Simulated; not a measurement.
# CH3AlClI: ionisation energy by level of theory

Aim: the vertical ionisation energy of CH3AlClI, as cation minus neutral at the neutral's geometry, on several levels, and how well −ε(HOMO) stands in for it.

Method: unrestricted cation, the program's frozen cores in correlated methods; program: unnamed code, Gaussian basis.

The runs, in order: UKS PBE-D4/def2-TZVPP; UKS r2SCAN-D4/def2-TZVPP; UKS PBE0-D4/def2-TZVPP; UKS B3LYP-D4/def2-TZVPP; UKS wB97X-V/def2-TZVPP; UKS wB97M-V/def2-TZVPP; UKS B2PLYP/def2-TZVPP; UHF-CCSD(T)/def2-TZVPP; UHF-MP2/def2-QZVPP; extrapolation to the limit; then −ε(HOMO) from the neutral's earlier runs with LDA (SPW92), PBE-D4, revPBE-D4, BLYP-D4, r2SCAN-D4, B97M-V, PBE0-D4, B3LYP-D4, r2SCANh-D4, r2SCAN0-D4, HSE06-D4, BHLYP-D4, CAM-B3LYP-D4, LC-ωPBE, ωB97X-V, ωB97M-V.

## Step 1: Structure used throughout

An earlier PBE0-D4 in a triple-zeta def2 set relaxation fixed the geometry. I takes the def2 core potential; no spin-orbit term is included.

SMILES `[CH3][Al]([Cl])[I]`, 7 atoms, charge 0, spin multiplicity 1.

Atoms are counted from 1 here; the program's logs count them from 0.

Bond lengths: C1–Al2 1.931 Å, C1–H5 1.091 Å, C1–H6 1.094 Å, C1–H7 1.094 Å, Al2–Cl3 2.093 Å, Al2–I4 2.465 Å. Angles: Al2–C1–H5 111.9°, Al2–C1–H6 110.2°, Al2–C1–H7 110.2°, H5–C1–H6 108.7°, H5–C1–H7 108.7°, H6–C1–H7 107.1°, C1–Al2–Cl3 120.5°, C1–Al2–I4 122.8°, Cl3–Al2–I4 116.7°.

Coordinates:

| atom | x (Å) | y (Å) | z (Å) |
| --- | --- | --- | --- |
| C1 | -0.0312 | 0.9940 | -0.0366 |
| Al2 | 0.0977 | -0.9311 | 0.0541 |
| Cl3 | 1.6818 | -1.8438 | 1.0735 |
| I4 | -1.5532 | -2.4303 | -0.9971 |
| H5 | -0.9047 | 1.3164 | -0.6053 |
| H6 | -0.0942 | 1.4159 | 0.9706 |
| H7 | 0.8650 | 1.4109 | -0.5048 |

## Step 2: Cation, UKS PBE-D4/def2-TZVPP

The input, in.yaml:

```yaml
crystal:
  periodic: [false, false, false]
  atoms:
    - {symbol: C, position_ang: [-0.031173, 0.993959, -0.036588]}
    - {symbol: Al, position_ang: [0.097651, -0.931102, 0.054125]}
    - {symbol: Cl, position_ang: [1.681787, -1.843808, 1.073534]}
    - {symbol: I, position_ang: [-1.553209, -2.430315, -0.997102]}
    - {symbol: H, position_ang: [-0.904743, 1.316419, -0.605332]}
    - {symbol: H, position_ang: [-0.094244, 1.415897, 0.970570]}
    - {symbol: H, position_ang: [0.865030, 1.410949, -0.504808]}
basis:
  gaussian: {orbitals: def2-TZVPP}
total_charge: 1
magnetization: {spin_polarized: true, initial_magnetization: 1}
hamiltonian: {xc: pbe, dispersion: d4}
```

Command:

```console
> dft run in.yaml --threads 2 --pin off --events-out ev --progress --plain --max-ram 32768MiB --backend cpu
```

What it wrote:

```text
Functional definition: PBE
  name "PBE"
  cite "Perdew, Burke & Ernzerhof, Phys. Rev. Lett. 77, 3865 (1996) doi:10.1103/PhysRevLett.77.3865"
  parent pbe
  parameter kappa = 0.804
  parameter beta = 0.06672455060314922
  exchange = pbe_x(kappa = kappa, mu = beta*pi^2/3)
  correlation = pbe_c(beta = beta)
1287 factors; their error is unknown
mean field evaluation 1: about -28273.7051 eV, gradient 6.0e1 eV
mean field evaluation 2: about -28195.2864 eV, gradient 1.1e2 eV
mean field evaluation 4: about -28286.0492 eV, gradient 2.5e1 eV
mean field evaluation 8: about -28291.0133 eV, gradient 4.1e0 eV
mean field evaluation 16: about -28291.1824 eV, gradient 6.6e-2 eV
mean field evaluation 32: about -28291.1623 eV, gradient 5.8e-6 eV
mean field evaluation 64: about -28290.7787 eV, gradient 2.9e0 eV
mean field evaluation 96: about -28291.1206 eV, gradient 5.5e-1 eV
mean field -28291.16233754 eV, -1039.6810394661 hartree, gradient 5.8e-6 eV, S^2 0.752437; 10 other end points of the search recorded, 0 dependent functions left out
reference -28291.16237787 eV, -1039.6810409480 hartree; 32, 31 occupied and 175, 176 virtual orbitals, 1287 factors
Total energy: -28291.32560364 eV, -1039.6870393846 hartree
```

Run time: 38 s. Hardware: 2 threads, shared host; peak memory 0.62 GiB.

The neutral molecule at this level: -28300.9652 eV. Difference: 9.640 eV. ⟨S²⟩ = 0.752.

## Step 3: Cation, UKS r2SCAN-D4/def2-TZVPP

in.yaml: that of step 2 with these lines changed.

```diff
@@ -14,2 +14,2 @@
 magnetization: {spin_polarized: true, initial_magnetization: 1}
-hamiltonian: {xc: pbe, dispersion: d4}
+hamiltonian: {xc: r2scan, dispersion: d4}
```

Launched as before.

What it wrote (excerpt; [...] marks lines left out):

```text
Functional definition: r2SCAN
  name "r2SCAN"
  cite "Furness, Kaplan, Ning, Perdew & Sun, J. Phys. Chem. Lett. 11, 8208 (2020) doi:10.1021/acs.jpclett.0c02405"
  cite "Furness, Kaplan, Ning, Perdew & Sun, J. Phys. Chem. Lett. 11, 9248 (2020) doi:10.1021/acs.jpclett.0c03077"
  parent r2scan
[...]
1287 factors; their error is unknown
[...]
mean field -28302.81148305 eV, -1040.1091376675 hartree, gradient 1.0e-5 eV, S^2 0.755628; 10 other end points of the search recorded, 0 dependent functions left out
reference -28302.81149800 eV, -1040.1091382167 hartree; 32, 31 occupied and 175, 176 virtual orbitals, 1287 factors
Total energy: -28302.84962335 eV, -1040.1105392974 hartree
```

Run time: 84 s. Hardware: 2 threads, shared host; peak memory 0.7 GiB.

The neutral molecule at this level: -28312.6530 eV. Difference: 9.803 eV. ⟨S²⟩ = 0.756.

## Step 4: Cation, UKS PBE0-D4/def2-TZVPP

in.yaml: that of step 3 with these lines changed.

```diff
@@ -14,2 +14,2 @@
 magnetization: {spin_polarized: true, initial_magnetization: 1}
-hamiltonian: {xc: r2scan, dispersion: d4}
+hamiltonian: {xc: pbe0, dispersion: d4}
```

Same command.

What it wrote (excerpt; [...] marks lines left out):

```text
Functional definition: PBE0
  name "PBE0"
  cite "Adamo & Barone, J. Chem. Phys. 110, 6158 (1999) doi:10.1063/1.478522"
  cite "Perdew, Burke & Ernzerhof, Phys. Rev. Lett. 77, 3865 (1996) doi:10.1103/PhysRevLett.77.3865"
  parent pbe
[...]
1400 factors; their error is unknown
[...]
mean field -28293.51482475 eV, -1039.7674917763 hartree, gradient 1.2e-5 eV, S^2 0.755151; 8 other end points of the search recorded, 0 dependent functions left out
reference -28293.51485514 eV, -1039.7674928931 hartree; 32, 31 occupied and 175, 176 virtual orbitals, 1400 factors
Total energy: -28293.65721027 eV, -1039.7727243476 hartree
```

Run time: 65 s. Hardware: 2 threads, shared host; peak memory 1.1 GiB.

Less the neutral's -28303.5702 eV (earlier run), this gives 9.913 eV. ⟨S²⟩ = 0.755.

## Step 5: Cation, UKS B3LYP-D4/def2-TZVPP

in.yaml: that of step 4 with these lines changed.

```diff
@@ -14,2 +14,2 @@
 magnetization: {spin_polarized: true, initial_magnetization: 1}
-hamiltonian: {xc: pbe0, dispersion: d4}
+hamiltonian: {xc: {name: B3LYP}, dispersion: d4}
```

The command is unchanged.

What it wrote (excerpt; [...] marks lines left out):

```text
Functional definition: B3LYP
  name "B3LYP"
  cite "Stephens, Devlin, Chabalowski & Frisch, J. Phys. Chem. 98, 11623 (1994) doi:10.1021/j100096a001"
  cite "Becke, Phys. Rev. A 38, 3098 (1988) doi:10.1103/PhysRevA.38.3098"
  cite "Lee, Yang & Parr, Phys. Rev. B 37, 785 (1988) doi:10.1103/PhysRevB.37.785"
  cite "Vosko, Wilk & Nusair, Can. J. Phys. 58, 1200 (1980) doi:10.1139/p80-159"
[...]
1374 factors; their error is unknown
[...]
mean field -28305.40035265 eV, -1040.2042768705 hartree, gradient 1.3e-5 eV, S^2 0.754044; 8 other end points of the search recorded, 0 dependent functions left out
reference -28305.40061458 eV, -1040.2042864963 hartree; 32, 31 occupied and 175, 176 virtual orbitals, 1374 factors
Total energy: -28305.66816882 eV, -1040.2141189332 hartree
```

Wall time 67 s (2 threads, shared host); peak memory 0.82 GiB.

The neutral molecule at this level: -28315.5674 eV. Difference: 9.899 eV. ⟨S²⟩ = 0.754.

## Step 6: Cation, UKS wB97X-V/def2-TZVPP

in.yaml: that of step 5 with these lines changed.

```diff
@@ -14,2 +14,2 @@
 magnetization: {spin_polarized: true, initial_magnetization: 1}
-hamiltonian: {xc: {name: B3LYP}, dispersion: d4}
+hamiltonian: {xc: {name: wB97X-V}}
```

Launched as before.

What it wrote (excerpt; [...] marks lines left out):

```text
Functional definition: wB97X-V
  name "wB97X-V"
  cite "Mardirossian & Head-Gordon, Phys. Chem. Chem. Phys. 16, 9904 (2014) doi:10.1039/C3CP54374A"
  cite "Becke, J. Chem. Phys. 107, 8554 (1997) doi:10.1063/1.475007"
  cite "Vydrov & Van Voorhis, J. Chem. Phys. 133, 244103 (2010) doi:10.1063/1.3521275"
[...]
      + integral(e_c_pw_opposite_spin*poly(b97_u_opposite, cos0, cos1)) + vv10(b, c)
1344 factors; their error is unknown
278 factors; integrals over basis functions are off by at most 4.8e-5 eV
[...]
mean field -28297.98604830 eV, -1039.9318062111 hartree, gradient 1.1e-5 eV, S^2 0.753291; 4 other end points of the search recorded, 0 dependent functions left out
reference -28297.98604642 eV, -1039.9318061422 hartree; 32, 31 occupied and 175, 176 virtual orbitals, 1344 factors
Total energy: -28297.98604642 eV, -1039.9318061422 hartree
```

Run time: 1.9 min. Hardware: 2 threads, shared host; peak memory 1.3 GiB.

Less the neutral's -28308.0353 eV (earlier run), this gives 10.049 eV. ⟨S²⟩ = 0.753.

## Step 7: Cation, UKS wB97M-V/def2-TZVPP

in.yaml: that of step 6 with these lines changed.

```diff
@@ -14,2 +14,2 @@
 magnetization: {spin_polarized: true, initial_magnetization: 1}
-hamiltonian: {xc: {name: wB97X-V}}
+hamiltonian: {xc: {name: wB97M-V}}
```

Same command.

What it wrote (excerpt; [...] marks lines left out):

```text
Functional definition: wB97M-V
  name "wB97M-V"
  cite "Mardirossian & Head-Gordon, J. Chem. Phys. 144, 214110 (2016) doi:10.1063/1.4952647"
  cite "Becke, J. Chem. Phys. 107, 8554 (1997) doi:10.1063/1.475007"
  cite "Vydrov & Van Voorhis, J. Chem. Phys. 133, 244103 (2010) doi:10.1063/1.3521275"
  # Of w^i u^j: cxij and so on, Table III.
[...]
  gx(w, u) = 1 - cx + cx01*u + cx10*w
  gss(w, u) = css00 + css04*u^4 + css10*w + css20*w^2 + css43*w^4*u^3
  gos(w, u) = cos00 + cos10*w + (cos20 + cos21*u)*w^2 + (cos60 + cos61*u)*w^6
[...]
      + integral(e_c_pw_mod_opposite_spin*gos(b97_w_opposite, b97_u_opposite)) + vv10(b, c)
1328 factors; their error is unknown
278 factors; integrals over basis functions are off by at most 4.8e-5 eV
[...]
mean field -28299.53252542 eV, -1039.9886381970 hartree, gradient 9.1e-6 eV, S^2 0.753223; 4 other end points of the search recorded, 0 dependent functions left out
reference -28299.53257358 eV, -1039.9886399669 hartree; 32, 31 occupied and 175, 176 virtual orbitals, 1328 factors
Total energy: -28299.53257358 eV, -1039.9886399669 hartree
```

Wall time 1.8 min (2 threads, shared host); peak memory 1.4 GiB.

The neutral molecule at this level: -28309.4883 eV. Difference: 9.956 eV. ⟨S²⟩ = 0.753.

## Step 8: Cation, UKS B2PLYP (frozen core)/def2-TZVPP

in.yaml: that of step 7 with these lines changed.

```diff
@@ -14,2 +14,2 @@
 magnetization: {spin_polarized: true, initial_magnetization: 1}
-hamiltonian: {xc: {name: wB97M-V}}
+hamiltonian: {xc: {name: B2PLYP}}
```

Same command.

What it wrote (excerpt; [...] marks lines left out):

```text
Functional definition: B2PLYP
  name "B2PLYP"
  cite "Grimme, J. Chem. Phys. 124, 034108 (2006) doi:10.1063/1.2148954"
  cite "Becke, Phys. Rev. A 38, 3098 (1988) doi:10.1103/PhysRevA.38.3098"
  cite "Lee, Yang & Parr, Phys. Rev. B 37, 785 (1988) doi:10.1103/PhysRevB.37.785"
[...]
1393 factors; integrals over basis functions are off by at most 9.9e-4 eV
[...]
mean field -28281.58058535 eV, -1039.3289165678 hartree, gradient 6.9e-6 eV, S^2 0.755331; 6 other end points of the search recorded, 0 dependent functions left out
15 core orbitals not correlated: weight in the atoms' cores, before any rotation towards them, 1.000 or more for the frozen orbitals, at most 0.000 for the correlated occupied ones
reference -28281.58075282 eV, -1039.3289227223 hartree; 17, 16 occupied and 175, 176 virtual orbitals, 1393 factors
second order -28.95820474 eV of doubles, -0.00000000 eV of singles
Total energy: -28289.39946810 eV, -1039.6162552091 hartree
```

It took 42 s on 2 threads, shared host; peak memory 0.87 GiB.

Less the neutral's -28299.3609 eV (earlier run), this gives 9.961 eV. ⟨S²⟩ = 0.755.

## Step 9: Cation, UHF-CCSD(T)/def2-TZVPP

in.yaml: that of step 8 with these lines changed.

```diff
@@ -14,2 +14,3 @@
 magnetization: {spin_polarized: true, initial_magnetization: 1}
-hamiltonian: {xc: {name: B2PLYP}}
+correlation: {method: ccsd_t}
+scf: {omitted_lower_state_checks: [cluster_reference]}
```

Command:

```console
> dft run in.yaml --threads 2 --pin off --events-out ev --progress --plain --max-ram 32768MiB --backend cuda --devices 0, --max-vram 18GiB
```

What it wrote (excerpt; [...] marks lines left out):

```text
Functional definition: HF
  name "HF"
  cite "Fock, Z. Phys. 61, 126 (1930) doi:10.1007/BF01340294"
  parent pbe
[...]
1393 factors; integrals over basis functions are off by at most 9.9e-4 eV
[...]
mean field -28233.11851381 eV, -1037.5479682876 hartree, gradient 2.1e-6 eV, S^2 0.760382; 9 other end points of the search recorded, 0 dependent functions left out
15 core orbitals not correlated: weight in the atoms' cores, before any rotation towards them, 1.000 or more for the frozen orbitals, at most 0.000 for the correlated occupied ones
reference -28233.11851381 eV, -1037.5479682876 hartree; 17, 16 occupied and 175, 176 virtual orbitals, 1393 factors
second order -24.41106126 eV of doubles, -0.00000000 eV of singles
cycle   1  -24.11220596 eV  change    3.0e-1 eV  update   9.2e-2
[...]
cycle  16  -24.70596653 eV  change    7.3e-6 eV  update   2.2e-5
perturbative correction -0.75235969 eV, -0.0276487086 hartree
Total energy: -28258.57684004 eV, -1038.4835445200 hartree
Checks for a lower state left out: cluster_reference
```

Run time: 34 s. Hardware: 1 × H100 (card shared with other runs) with 2 threads, shared host; peak host memory 0.82 GiB.

Less the neutral's -28268.5571 eV (earlier run), this gives 9.980 eV. ⟨S²⟩ = 0.760. T1 = 0.013 (report).

## Step 10: Cation, UHF-MP2/def2-QZVPP

in.yaml: that of step 9 with these lines changed.

```diff
@@ -11,6 +11,6 @@
 basis:
-  gaussian: {orbitals: def2-TZVPP}
+  gaussian: {orbitals: "def2-QZVPP.json"}
 total_charge: 1
 magnetization: {spin_polarized: true, initial_magnetization: 1}
-correlation: {method: ccsd_t}
+correlation: {method: mp2}
 scf: {omitted_lower_state_checks: [cluster_reference]}
```

Same command.

What it wrote (excerpt; [...] marks lines left out):

```text
Functional definition: HF
  name "HF"
  cite "Fock, Z. Phys. 61, 126 (1930) doi:10.1007/BF01340294"
  parent pbe
[...]
2190 factors; integrals over basis functions are off by at most 8.4e-4 eV
[...]
mean field -28233.74277937 eV, -1037.5709096237 hartree, gradient 2.6e-6 eV, S^2 0.761372; 9 other end points of the search recorded, 0 dependent functions left out
15 core orbitals not correlated: weight in the atoms' cores, before any rotation towards them, 1.000 or more for the frozen orbitals, at most 0.000 for the correlated occupied ones
reference -28233.74277937 eV, -1037.5709096237 hartree; 17, 16 occupied and 337, 338 virtual orbitals, 2190 factors
second order -29.94923677 eV of doubles, -0.00000000 eV of singles
Total energy: -28263.69201614 eV, -1038.6715237745 hartree
Checks for a lower state left out: cluster_reference
```

Run time: 34 s. Hardware: 1 × H100 (card shared with other runs) with 2 threads, shared host; peak host memory 0.91 GiB.

## Step 11: Extrapolating to the complete basis

This step is arithmetic on the last runs, with X = 3 and 4: exp(−7.88√X) for Hartree-Fock, X^−2.97 for correlation; only MP2 was run in the larger set, so CCSD(T) minus MP2 is added from the smaller one.

| level | energy at the limit (eV) |
| --- | --- |
| HF | -28233.8288 |
| MP2 | -28267.8804 |
| CCSD | -28268.1753 |
| CCSD(T) | -28268.9276 |

This is no true limit for total energies: MP2 correlation changes by a factor of 1.23 from triple to quadruple zeta (about 1.07 in light molecules), because outer-core shells are correlated in sets not made for them. Much of that cancels between molecule and atoms or ions.

The neutral's limit, from its own earlier runs, is -28279.1317 eV in the additive form (MP2 limit plus CCSD(T) minus MP2 in triple zeta), in which the cation has -28268.9276 eV.

## Step 12: The ladder

Differences are taken before rounding.

| method | ionisation energy (eV) | from CCSD(T)/CBS (eV) | time |
| --- | --- | --- | --- |
| PBE-D4 | 9.64 | -0.56 | 42 s |
| r2SCAN-D4 | 9.80 | -0.40 | 95 s |
| PBE0-D4 | 9.91 | -0.29 | 76 s |
| B3LYP-D4 | 9.90 | -0.30 | 77 s |
| ωB97X-V | 10.05 | -0.15 | 2.2 min |
| ωB97M-V | 9.96 | -0.25 | 2.1 min |
| B2PLYP | 9.96 | -0.24 | 57 s |
| HF/def2-TZVPP | 9.15 | -1.06 |  |
| MP2/def2-TZVPP | 10.12 | -0.09 |  |
| CCSD/def2-TZVPP | 9.93 | -0.27 |  |
| CCSD(T)/def2-TZVPP | 9.98 | -0.22 | 42 s (GPU) |
| CCSD(T)/CBS | 10.20 | 0 | 96 s (GPU) |

Some runs used a GPU and others CPU threads alone; cost is compared among the CPU runs only.

Among the levels timed on like hardware, those that no quicker one beats, quickest first: PBE-D4 (42 s, -0.56 eV); B2PLYP (57 s, -0.24 eV); ωB97X-V (2.2 min, -0.15 eV).

Times add the cation's run and the neutral's; HF, MP2 and CCSD come out of the CCSD(T) runs.

For comparison, −ε(HOMO) of the neutral from earlier runs:

| functional | −ε(HOMO) (eV) | by energy difference (eV) |
| --- | --- | --- |
| LDA (SPW92) | 6.83 |  |
| PBE-D4 | 6.67 | 9.64 |
| revPBE-D4 | 6.62 |  |
| BLYP-D4 | 6.47 |  |
| r2SCAN-D4 | 6.97 | 9.80 |
| B97M-V | 6.96 |  |
| PBE0-D4 | 7.82 | 9.91 |
| B3LYP-D4 | 7.55 | 9.90 |
| r2SCANh-D4 | 7.39 |  |
| r2SCAN0-D4 | 8.02 |  |
| HSE06-D4 | 7.42 |  |
| BHLYP-D4 | 8.77 |  |
| CAM-B3LYP-D4 | 9.05 |  |
| LC-ωPBE | 10.42 |  |
| ωB97X-V | 10.07 | 10.05 |
| ωB97M-V | 9.94 | 9.96 |

## Step 13: Outcome

```
                        quantity               value
  ionisation energy, CCSD(T)/CBS            10.20 eV
nearest functional by difference  ωB97X-V (-0.15 eV)
                nearest −ε(HOMO)  ωB97X-V (-0.13 eV)
                 −ε(HOMO) of PBE             6.67 eV
                T1 of the cation               0.013
```

In words: By cation minus neutral, the functionals miss by 0.56 eV at most. −ε(HOMO) of PBE misses by 3.5 eV, since self-interaction lifts the level. Among orbital estimates ωB97X-V comes nearest. Hartree-Fock falls 1.06 eV short, as the neutral has more correlation energy than the cation. Correlated methods include outer-core shells of I, which these sets cover unevenly. With outer-core shells in play the reference is unsure by up to some tenths of an eV, so close misses can't be ranked.

For cost: ωB97X-V gets within 0.15 eV in 2.2 min; the quickest level in the cost chart, PBE-D4, takes 42 s and misses by 0.56 eV.

Hardware for the timed runs behind this: 2 threads (processor not recorded), plus one NVIDIA H100 GPU for 2 of the runs. Some GPUs were shared with other jobs. The program was a development build.
